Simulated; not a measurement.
# Mn3Sn (P6_3/mmc): equation of state

How stiff is Mn3Sn in PBEsol, and what volume does it want? The cell is scaled to several volumes.

Program: an electronic-structure code. These are calculated values, not measurements. Logs are shortened: lines on timing, memory, paths and dates and some standing lists are left out, and cuts for length are marked.

### Step 1. The crystal as given

The structure is hexagonal, space group P6_3/mmc (No. 194). Conventional cell: a = 5.670 Å, b = 5.670 Å, c = 4.530 Å, α = 90.00°, β = 90.00°, γ = 120.00°. Sn (site symmetry -6m2) is surrounded by 12 Mn at 2.79 to 2.84 Å. Around Mn (site symmetry mm2) lie 4 Sn at 2.79 to 2.84 Å and 8 Mn at 2.80 to 2.84 Å.

### Step 2. Single point, PBEsol, collinear spin, ferromagnetic start, 14.82 Å³/atom (volume scaled by 0.94)

Contents of input.yaml:

```yaml
crystal:
  lattice:
    - [5.5542532364, 0.0, 0.0]
    - [-2.7771266182, 4.8101244018, 0.0]
    - [0.0, 0.0, 4.4375250725]
  atoms:
    - { symbol: Sn, position: [0.6666666667, 0.3333333333, 0.75] }
    - { symbol: Sn, position: [0.3333333333, 0.6666666667, 0.25] }
    - { symbol: Mn, position: [0.6659999999, 0.833, 0.75], spin: 4.0 }
    - { symbol: Mn, position: [0.833, 0.1670000001, 0.25], spin: 4.0 }
    - { symbol: Mn, position: [0.1670000001, 0.3340000001, 0.75], spin: 4.0 }
    - { symbol: Mn, position: [0.3340000001, 0.1670000001, 0.25], spin: 4.0 }
    - { symbol: Mn, position: [0.1670000001, 0.833, 0.75], spin: 4.0 }
    - { symbol: Mn, position: [0.833, 0.6659999999, 0.25], spin: 4.0 }
hamiltonian:
  xc: pbesol
  pseudopotentials: { kind: paw }
magnetization:
  spin_polarized: true
kpoints:
  mp_grid: { grid: [6, 6, 6] }
scf:
  occupations: { method: fermi_dirac, width: 0.05 }
output:
  forces: true
  stress: true
  eigenvalues: true
```

Potentials or basis: built-in PAW.

On the command line:

```
dft run input.yaml --threads 4 --pin off --max-ram 11264MiB --backend cpu --events-out ev --progress --plain --runs-dir out
```

Output:

```text
Warning: RAYON_NUM_THREADS=4 ignored (pool sized by the plan → 4); use --threads N
Engine: dft, x86_64-unknown-linux-gnu
Pseudopotentials: kind: paw
Pseudopotential: Sn, paw, valence charge 14, recommended cutoff 420 eV (normal), Sn.paw
Pseudopotential: Mn, paw, valence charge 15, recommended cutoff 420 eV (normal), Mn.paw
Functional definition: PBEsol
  exchange = pbesol_x
  correlation = pbesol_c
Crystal: 8 atoms, lattice volume = 118.556 Å³
Basis set: ecut = 420 eV, 2331 PW (Γ), exchange–correlation on 80×80×60 points (8 copies of the dense FFT grid, shifted against one another)
Bands: 86, of which v1, the nominal top of the filled ones, is band 59 counted from 1 (58 counted from 0)
Symmetry: 24 space group operations
Space group: P63/mmc (ITA 194), of the structure as read, at distance tolerance 4.9e-5 Å
Magnetic group: BNS 194.263 (UNI 1493), of the structure as read, at distance tolerance 4.9e-5 Å
k-points: 28 of 216
Non-local potential: Sn, projectors of the file, l = 0: 2, l = 1: 2, l = 2: 2, l = 3: 2
Non-local potential: Mn, projectors of the file, l = 0: 3, l = 1: 2, l = 2: 3, l = 3: 1
PAW form: soft (Blöchl's): semilocal exchange-correlation on the pseudo side does not see the compensation charge
PAW frozen core: Sn, regenerated for the run's functional, and the local potential with it (the file was generated under x = pbe(κ = 0.804, μ = 0.2195149727645171), c = pbe(β = 0.06672455060314922))
PAW frozen core: Mn, regenerated for the run's functional, and the local potential with it (the file was generated under x = pbe(κ = 0.804, μ = 0.2195149727645171), c = pbe(β = 0.06672455060314922))
PAW one-centre angular grid: Sn, 590 points (default); XC on 64 Gauss nodes
PAW one-centre angular grid: Mn, 590 points (default); XC on 64 Gauss nodes
Initial density: superposition of atomic densities (chi_scale 0.1, normalization cell)
Starting moments: Σ|m| = 24 μB on 6 of 8 sites
Initial wavefunctions: pseudopotential atomic-orbital guess
Functional: x = pbesol(κ = 0.804, μ = 0.12345679012345678), c = pbesol(β = 0.046)
SCF iter   1: F=—  HF=-35110.576412 eV  |F-HF|=—  |Δ(HF+E_count)|=         —  Δρ=1.37e-1 (↑1.37e-1 ↓8.47e-2)  dr2=4.23e0  dr2_m=1.30e1  M=14.694 μB ∫|m|=15.229 μB  β_m=0.30  ethr=3.10e-3  ⟨swp⟩=5.9  Hψ=17509  notcnv=0  defer=63
Mixer restart at iter 1: flushing history
preconditioner: auto → Kerker (q_TF=auto, 2.726 Å⁻¹)  [metal: Δε(μ)=0.009 eV  Ē_g=12.378 eV  σ=0.050 eV  W_gap=0.05  n_scr=44 (ndim 8)  ℏωp=28.5 eV  f_vac=0.000  D(μ)=13.04/eV (n_scr^D=162)]
spin=Collinear: Kerker preconditioning applied to the charge; magnetization (m = ρ↑ − ρ↓) channel mixes plain (no charge-response kernel on spin).
SCF iter   2: F=—  HF=-35106.920167 eV  |F-HF|=—  |Δ(HF+E_count)|=    3.66e0  Δρ=3.06e-2 (↑2.54e-2 ↓3.06e-2)  dr2=9.07e-1  dr2_m=7.22e-1  M=18.106 μB ∫|m|=18.740 μB  β_m=0.34  ethr=3.10e-3  ⟨swp⟩=2.1  Hψ=6411  notcnv=0  defer=597
SCF iter   3: F=—  HF=-35108.435975 eV  |F-HF|=—  |Δ(HF+E_count)|=    1.52e0  Δρ=2.13e-2 (↑1.18e-2 ↓2.13e-2)  dr2=7.64e-1  dr2_m=2.15e-1  M=18.168 μB ∫|m|=18.861 μB  β_m=0.67  ethr=7.69e-4  ⟨swp⟩=2.0  Hψ=5590  notcnv=0  defer=597
SCF iter   4: F=—  HF=-35110.026675 eV  |F-HF|=—  |Δ(HF+E_count)|=    1.59e0  Δρ=5.44e-3 (↑5.44e-3 ↓3.51e-3)  dr2=1.57e-1  dr2_m=5.74e-3  M=17.839 μB ∫|m|=18.634 μB  β_m=0.80  ethr=6.47e-4  ⟨swp⟩=3.9  Hψ=9657  notcnv=0  defer=599
SCF iter   5: F=—  HF=-35109.988832 eV  |F-HF|=—  |Δ(HF+E_count)|=         —  Δρ=1.28e-3 (↑1.28e-3 ↓1.16e-3)  dr2=1.97e-2  dr2_m=1.03e-4  M=17.869 μB ∫|m|=18.644 μB  β_m=0.80  ethr=1.33e-4  ⟨swp⟩=2.3  Hψ=7359  notcnv=0  defer=594
Mixer restart at iter 5: flushing history
SCF iter   6: F=—  HF=-35109.988575 eV  |F-HF|=—  |Δ(HF+E_count)|=   2.57e-4  Δρ=2.77e-3 (↑2.77e-3 ↓8.91e-4)  dr2=1.01e-2  dr2_m=1.30e-3  M=17.818 μB ∫|m|=18.586 μB  β_m=0.76  ethr=1.67e-5  ⟨swp⟩=2.1  Hψ=6916  notcnv=0  defer=594
SCF iter   7: F=—  HF=-35109.989637 eV  |F-HF|=—  |Δ(HF+E_count)|=   1.06e-3  Δρ=1.14e-3 (↑1.14e-3 ↓5.44e-4)  dr2=1.58e-3  dr2_m=6.56e-4  M=17.879 μB ∫|m|=18.651 μB  β_m=0.72  ethr=8.60e-6  ⟨swp⟩=2.0  Hψ=8274  notcnv=0  defer=594
SCF iter   8: F=—  HF=-35109.989208 eV  |F-HF|=—  |Δ(HF+E_count)|=   4.29e-4  Δρ=3.39e-4 (↑3.39e-4 ↓3.17e-4)  dr2=7.20e-5  dr2_m=9.56e-5  M=17.874 μB ∫|m|=18.645 μB  β_m=0.86  ethr=1.34e-6  ⟨swp⟩=1.8  Hψ=5273  notcnv=0  defer=594
SCF iter   9: F=—  HF=-35109.989216 eV  |F-HF|=—  |Δ(HF+E_count)|=   7.71e-6  Δρ=2.19e-4 (↑2.19e-4 ↓5.70e-5)  dr2=3.14e-5  dr2_m=1.63e-5  M=17.880 μB ∫|m|=18.652 μB  β_m=0.88  ethr=6.10e-8  ⟨swp⟩=2.2  Hψ=7412  notcnv=0  defer=594
SCF iter  10: F=—  HF=-35109.989205 eV  |F-HF|=—  |Δ(HF+E_count)|=   1.09e-5  Δρ=4.56e-5 (↑4.56e-5 ↓1.26e-5)  dr2=2.49e-6  dr2_m=5.76e-7  M=17.879 μB ∫|m|=18.651 μB  β_m=0.91  ethr=2.66e-8  ⟨swp⟩=2.0  Hψ=6744  notcnv=0  defer=594
SCF iter  11: F=—  HF=-35109.989204 eV  |F-HF|=—  |Δ(HF+E_count)|=   6.51e-7  Δρ=1.04e-5 (↑1.04e-5 ↓3.10e-6)  dr2=1.50e-7  dr2_m=2.67e-8  M=17.879 μB ∫|m|=18.650 μB  β_m=0.96  ethr=2.11e-9  ⟨swp⟩=2.5  Hψ=7124  notcnv=0  defer=594
SCF iter  12: F=-35109.989204 eV  HF=-35109.989204 eV  |F-HF|=2.89e-9  |Δ(HF+E_count)|=   3.71e-8  Δρ=8.81e-7 (↑8.81e-7 ↓8.41e-7)  dr2=4.67e-9  dr2_m=2.45e-11  M=17.879 μB ∫|m|=18.651 μB  ethr=8.47e-11  ⟨swp⟩=9.3  Hψ=22687  notcnv=0
SCF 1 converged in 12 iterations: F = -35109.989204 eV  dr2 = 4.67e-9
[... 1 line left out ...]
Starting moments: Σ|m| = 24 μB on 6 of 8 sites; this step starts from the density that it was given
[... 4 lines left out ...]
spin=Collinear: Kerker preconditioning applied to the charge; magnetization (m = ρ↑ − ρ↓) channel mixes plain (no charge-response kernel on spin).
[... 3 lines left out ...]
an SCF towards the filling of the open d shells in which the orbitals that avoid the neighbouring atoms hold both spins ahead of the others, with the run's symmetry operations kept, reached no lower state that the run goes on to. This is no proof of a minimum
WARN: an SCF from ferrimagnetic starting moments (0.00, 0.00, -4.00, 4.00, 4.00, -4.00, 4.00, 4.00 Bohr magnetons, atom by atom) was not made, by what the run has read of turns of its moments that order reads lower: the deck asks for what bars it, or types moments that do (magnetization.spin_polarized, in the input reference, names some of the keys), or the run goes by scf.lower_state_search: light, the default, which as a rule tries one only behind a close that has lost an order of both signs, or on which an open d or half-filled 4f shell of a PAW file has lost a moment that was set nearer to Hund's than to what is left; or, under a Hubbard U, one that names an f shell that the input leaves bare beside given moments, or a larger moment for a shell of low spin that is given one. standard, with a start from the atoms, tries one behind each close (in a relaxation, ahead of its steps or at their end). To set out from that order, type those moments (crystal.atoms[].spin; where shells were raised to Hund's moment, beside crystal.symmetry.detect: false) under scf.lower_state_search: light. The bands of the close that named these starting moments, or of the one ahead of a search that led to it (under cold or Methfessel-Paxton smearing those of the Gaussian ahead of it) read a cost of -1157.33 meV for the turn to them, carried on from a small turn (-1157.33 by the pairs of d shells alone)
SCF converged after 12 iterations
Magnetization: 17.8789 μB (67.9395 up, 50.0605 down)
Absolute magnetization: 18.6562 μB (∫|ρ↑−ρ↓|, with the PAW one-centre terms)
Spin contamination: 0.2984 ħ² per cell (⟨S²⟩ above its minimum at these occupations)
Per-site moments (μB) at R_I (Å): [(-0.10833063539573723, 1.1284302970250715), (-0.1083306353957374, 1.1284302970250715), (2.9561957762838325, 1.1284302970250715), (2.9561957762838333, 1.1284302970250717), (2.9561957762838333, 1.1284302970250717), (2.956195776283834, 1.1284302970250717), (2.956195776283833, 1.1284302970250717), (2.9561957762838325, 1.1284302970250715)]
Free energy (F): -35109.989204 eV
Harris-Foulkes:  -35109.989204 eV  (|F-HF|=2.89e-9)
Internal energy: -35109.930840 eV  (E = F + TS)
E sigma→0 (E₀):  -35109.960022 eV
Entropy (-TS):   -0.058364 eV (-7.296 meV/atom)
Fermi energy:    16.093291 eV
--- Per-component energies (eV) ---
  E_band       = -1306.166277
  E_kinetic    = 2210.885828
  E_local      = -12246.397753  (includes V_loc(G=0)·N_el)
  E_nonlocal   = 1422.791780
  E_hartree    = 5451.861171
  E_xc         = -1433.814712
  E_vxc        = -1062.698027  (∫ρ·V_xc dr)
  E_paw        = -15776.853984  (= ΣΔE_a)
  E_vpaw       = -2534.465166  (= ΣTr[D̂ρ^β])
  E_aug_tail   = -0.000058  (compensation charges beyond the density's cutoff)
  E_ewald      = -14739.990694
  E_core_change = 1.587581  (= ΣΔE_core)
  E_smearing   = -0.058364  (= −TS)
  E_closure    = 0.000000  (closes the sum)
  Σ components = -35109.989204   (vs F -35109.989204, Δ=0.00e0)
--- Forces (eV/Å), atoms counted from 1 ---
  atom   1  Sn     0.00000000     0.00000000     0.00000000
  atom   2  Sn    -0.00000000    -0.00000000     0.00000000
  atom   3  Mn     0.53610665     0.30952132     0.00000000
  atom   4  Mn     0.53610665    -0.30952132     0.00000000
  atom   5  Mn     0.00000000    -0.61904264     0.00000000
  atom   6  Mn    -0.53610665    -0.30952132     0.00000000
  atom   7  Mn    -0.53610665     0.30952132     0.00000000
  atom   8  Mn     0.00000000     0.61904264     0.00000000
  max |Σ_I F_I| component: 4.42e-16 eV/Å
--- Stress (GPa, compression-positive) ---
       -4.413660      -0.000000       0.000000
       -0.000000      -4.413660       0.000000
        0.000000       0.000000      -2.397813
  P = ⅓ Tr σ = -3.7417 GPa (-37.417 kbar)
--- Band table (eV; the first three rows and the last of 56) ---
[... 4 lines left out ...]
```

Run time: 85 s. Hardware: 4 threads of AMD EPYC 7R43 (Zen 3), shared host; peak memory 1.9 GiB.

What came out:

```
Free energy            : -35109.9892 eV
Pressure               : -3.7 GPa
Largest force          : 0.619 eV/Å
Band gap on the k mesh : none (metal or under the smearing width)
Net moment             : 17.88 μB per cell
Absolute moment        : 18.66 μB per cell
Site moments           : Sn -0.11; Mn +2.96 μB
```

Caveat: the magnetic or orbital state may not be the lowest; the PAW data sets come from PBE, with cores solved anew for the run's functional, which leaves a small shift of forces and pressure.

### Step 3. Single point, PBEsol, collinear spin, ferromagnetic start, 15.13 Å³/atom (volume scaled by 0.96)

Edit input.yaml of step 2 so:

```diff
@@ -2,5 +2,5 @@
   lattice:
-    - [5.5542532364, 0.0, 0.0]
-    - [-2.7771266182, 4.8101244018, 0.0]
-    - [0.0, 0.0, 4.4375250725]
+    - [5.5933689846, 0.0, 0.0]
+    - [-2.7966844923, 4.8439996334, 0.0]
+    - [0.0, 0.0, 4.4687762787]
   atoms:
@@ -27 +27,5 @@
   eigenvalues: true
+  write_density: true
+  write_potential: true
+  elf: true
+  volumetric_format: npy
```

Potentials or basis: built-in PAW.

On the command line:

```
dft run input.yaml --threads 4 --pin off --max-ram 11264MiB --backend cpu --events-out ev --progress --plain --runs-dir out
```

It took 79 s on 4 threads of AMD EPYC 7R43 (Zen 3), shared host; peak memory 2 GiB.

It converged, with:

```yaml
Free_energy: -35109.9140 eV
Pressure: -5.8 GPa
Largest_force: 0.543 eV/Å
Band_gap_on_the_k_mesh: none (metal or under the smearing width)
Net_moment: 18.21 μB per cell
Absolute_moment: 19.03 μB per cell
Site_moments: Sn -0.11; Mn +3.02 μB
```

Caveat: the magnetic or orbital state may not be the lowest; the PAW data sets come from PBE, with cores solved anew for the run's functional, which leaves a small shift of forces and pressure.

### Step 4. Single point, PBEsol, collinear spin, ferromagnetic start, 15.45 Å³/atom (volume scaled by 0.98)

Edit input.yaml of step 3 so:

```diff
@@ -2,5 +2,5 @@
   lattice:
-    - [5.5933689846, 0.0, 0.0]
-    - [-2.7966844923, 4.8439996334, 0.0]
-    - [0.0, 0.0, 4.4687762787]
+    - [5.6319451621, 0.0, 0.0]
+    - [-2.8159725811, 4.8774075832, 0.0]
+    - [0.0, 0.0, 4.4995963994]
   atoms:
@@ -27,5 +27 @@
   eigenvalues: true
-  write_density: true
-  write_potential: true
-  elf: true
-  volumetric_format: npy
```

On the command line:

```
dft run input.yaml --threads 4 --pin off --max-ram 11264MiB --backend cpu --events-out ev --progress --plain --runs-dir out
```

Wall time 23 s (4 threads of AMD EPYC 7R43 (Zen 3), shared host); peak memory 0.91 GiB.

It converged, with:

* Free energy: -35109.8090 eV
* Pressure: -7.5 GPa
* Largest force: 0.468 eV/Å
* Band gap on the k mesh: none (metal or under the smearing width)
* Net moment: 18.53 μB per cell
* Absolute moment: 19.39 μB per cell
* Site moments: Sn -0.12; Mn +3.08 μB

Caveat: the magnetic or orbital state may not be the lowest; the PAW data sets come from PBE, with cores solved anew for the run's functional, which leaves a small shift of forces and pressure.

### Step 5. Single point, PBEsol, collinear spin, ferromagnetic start, 15.77 Å³/atom

Edit input.yaml of step 4 so:

```diff
@@ -2,5 +2,5 @@
   lattice:
-    - [5.6319451621, 0.0, 0.0]
-    - [-2.8159725811, 4.8774075832, 0.0]
-    - [0.0, 0.0, 4.4995963994]
+    - [5.67, 0.0, 0.0]
+    - [-2.835, 4.9103640395, 0.0]
+    - [0.0, 0.0, 4.53]
   atoms:
```

On the command line:

```
dft run input.yaml --threads 4 --pin off --max-ram 11264MiB --backend cpu --events-out ev --progress --plain --runs-dir out
```

Run time: 24 s. Hardware: 4 threads of AMD EPYC 7R43 (Zen 3), shared host; peak memory 0.9 GiB.

It converged, with:

| Quantity | Value |
| --- | --- |
| Free energy | -35109.6775 eV |
| Pressure | -9.1 GPa |
| Largest force | 0.409 eV/Å |
| Band gap on the k mesh | none (metal or under the smearing width) |
| Net moment | 18.82 μB per cell |
| Absolute moment | 19.72 μB per cell |
| Site moments | Sn -0.12; Mn +3.13 μB |

Caveat: the magnetic or orbital state may not be the lowest; the PAW data sets come from PBE, with cores solved anew for the run's functional, which leaves a small shift of forces and pressure.

### Step 6. Single point, PBEsol, collinear spin, ferromagnetic start, 16.08 Å³/atom (volume scaled by 1.02)

Edit input.yaml of step 5 so:

```diff
@@ -2,5 +2,5 @@
   lattice:
-    - [5.67, 0.0, 0.0]
-    - [-2.835, 4.9103640395, 0.0]
-    - [0.0, 0.0, 4.53]
+    - [5.7075507632, 0.0, 0.0]
+    - [-2.8537753816, 4.9428839544, 0.0]
+    - [0.0, 0.0, 4.5600008743]
   atoms:
```

Potentials or basis: built-in PAW.

On the command line:

```
dft run input.yaml --threads 4 --pin off --max-ram 11264MiB --backend cpu --events-out ev --progress --plain --runs-dir out
```

Wall time 22 s (4 threads of AMD EPYC 7R43 (Zen 3), shared host); peak memory 0.92 GiB.

It converged, with:

* Free energy: -35109.5222 eV
* Pressure: -10.5 GPa
* Largest force: 0.363 eV/Å
* Band gap on the k mesh: none (metal or under the smearing width)
* Net moment: 19.09 μB per cell
* Absolute moment: 20.02 μB per cell
* Site moments: Sn -0.13; Mn +3.18 μB

Caveat: the magnetic or orbital state may not be the lowest; the PAW data sets come from PBE, with cores solved anew for the run's functional, which leaves a small shift of forces and pressure.

### Step 7. Single point, PBEsol, collinear spin, ferromagnetic start, 16.40 Å³/atom (volume scaled by 1.04)

Edit input.yaml of step 6 so:

```diff
@@ -2,5 +2,5 @@
   lattice:
-    - [5.7075507632, 0.0, 0.0]
-    - [-2.8537753816, 4.9428839544, 0.0]
-    - [0.0, 0.0, 4.5600008743]
+    - [5.7446138197, 0.0, 0.0]
+    - [-2.8723069098, 4.9749815028, 0.0]
+    - [0.0, 0.0, 4.5896120993]
   atoms:
@@ -27 +27,5 @@
   eigenvalues: true
+  write_density: true
+  write_potential: true
+  elf: true
+  volumetric_format: npy
```

On the command line:

```
dft run input.yaml --threads 4 --pin off --max-ram 11264MiB --backend cpu --events-out ev --progress --plain --runs-dir out
```

It took 44 s on 4 threads of AMD EPYC 7R43 (Zen 3), shared host; peak memory 0.93 GiB.

Results (log left out):

| Item | Value |
| --- | --- |
| Free energy | -35109.3466 eV |
| Pressure | -11.7 GPa |
| Largest force | 0.329 eV/Å |
| Band gap on the k mesh | none (metal or under the smearing width) |
| Net moment | 19.37 μB per cell |
| Absolute moment | 20.34 μB per cell |
| Site moments | Sn -0.13; Mn +3.23 μB |

Caveat: the magnetic or orbital state may not be the lowest; the PAW data sets come from PBE, with cores solved anew for the run's functional, which leaves a small shift of forces and pressure.

### Step 8. Single point, PBEsol, collinear spin, ferromagnetic start, 16.71 Å³/atom (volume scaled by 1.06)

Edit input.yaml of step 7 so:

```diff
@@ -2,5 +2,5 @@
   lattice:
-    - [5.7446138197, 0.0, 0.0]
-    - [-2.8723069098, 4.9749815028, 0.0]
-    - [0.0, 0.0, 4.5896120993]
+    - [5.7812047031, 0.0, 0.0]
+    - [-2.8906023516, 5.0066701374, 0.0]
+    - [0.0, 0.0, 4.6188460856]
   atoms:
```

On the command line:

```
dft run input.yaml --threads 4 --pin off --max-ram 11264MiB --backend cpu --events-out ev --progress --plain --runs-dir out
```

Wall time 36 s (4 threads of AMD EPYC 7R43 (Zen 3), shared host); peak memory 0.93 GiB.

Results (log left out):

* Free energy: -35109.1552 eV
* Pressure: -12.5 GPa
* Largest force: 0.306 eV/Å
* Band gap on the k mesh: none (metal or under the smearing width)
* Net moment: 19.71 μB per cell
* Absolute moment: 20.70 μB per cell
* Site moments: Sn -0.14; Mn +3.29 μB

Caveat: the magnetic or orbital state may not be the lowest; the PAW data sets come from PBE, with cores solved anew for the run's functional, which leaves a small shift of forces and pressure.

### Step 9. Equation of state, PBEsol, collinear spin, ferromagnetic start

Potentials or basis: built-in PAW.

No new run: the results of the series are fitted here.

What came out:

| Item | Value |
| --- | --- |
| Equilibrium volume | 14.35 Å³/atom (rough: see the caveat) |
| Bulk modulus at fixed shape and positions | 125 GPa (rough) |

Energy against volume, from the lowest point:
```csv
volume (Å³/atom),energy (meV/atom)
14.819,0.00
15.135,9.40
15.450,22.52
15.765,38.96
16.081,58.37
16.396,80.32
16.711,104.26
```

Caveat: the minimum lies near or beyond the end of the volumes run; the cell was scaled at fixed shape and fractional positions, which overstates the stiffness of a crystal with free parameters, most of all of layers and chains.
